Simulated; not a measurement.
Set up this calculation, as the native input.

| Property | Result |
| --- | --- |
| Task | phonons |
| Functional | PBE |
| Potentials or basis | built-in PAW |
| Cutoff | 420 eV (not typed: the program's choice for these potentials) |
| k mesh | 7 × 7 × 7 |
| Occupations | fermi-dirac, width 0.05 eV |
| Spin | collinear spin, ferromagnetic start |
| Starting moments | [3.0, 0.0, 0.0] μB |

The system is FeB2.

```
Fe B
1.0
     3.04500    0.00000    0.00000
    -1.52250    2.63705    0.00000
     0.00000    0.00000    3.03500
Fe B
1 2
Direct
  0.00000 0.00000 0.00000
  0.66667 0.33333 0.50000
  0.33333 0.66667 0.50000
```

The input as run:

input.yaml

```yaml
crystal:
  lattice:
    - [3.045, 0.0, 0.0]
    - [-1.5225, 2.6370473545, 0.0]
    - [0.0, 0.0, 3.035]
  atoms:
    - { symbol: Fe, position: [0.0, 0.0, 0.0], spin: 3.0 }
    - { symbol: B, position: [0.6666666667, 0.3333333333, 0.5] }
    - { symbol: B, position: [0.3333333333, 0.6666666667, 0.5] }
hamiltonian:
  xc: pbe
  pseudopotentials: { kind: paw }
magnetization:
  spin_polarized: true
kpoints:
  mp_grid: { grid: [7, 7, 7] }
scf:
  occupations: { method: fermi_dirac, width: 0.05 }
phonons:
  method: dfpt
```

Potentials or basis: built-in PAW.

Command:

```bash
$ dft run input.yaml --threads 2 --pin off --max-ram 5632MiB --backend cpu --events-out ev --progress --plain --runs-dir out
```

It gave:

| Quantity | Value |
| --- | --- |
| Band gap on the k mesh | none (metal or under the smearing width) |
| Net moment | 2.35 μB per cell |
| Absolute moment | 2.46 μB per cell |
| Site moments | Fe +2.16; B +0.05 μB |
| Highest phonon frequency at Γ | 587 cm⁻¹ |

Caveat: a cell with one magnetic atom can't hold antiferromagnetic order, which such compounds often take.

Run time: 27 s on 2 threads of Intel(R) Xeon(R) Processor @ 2.50GHz (Skylake/Cascade Lake) (shared host), peak memory 0.5 GiB.
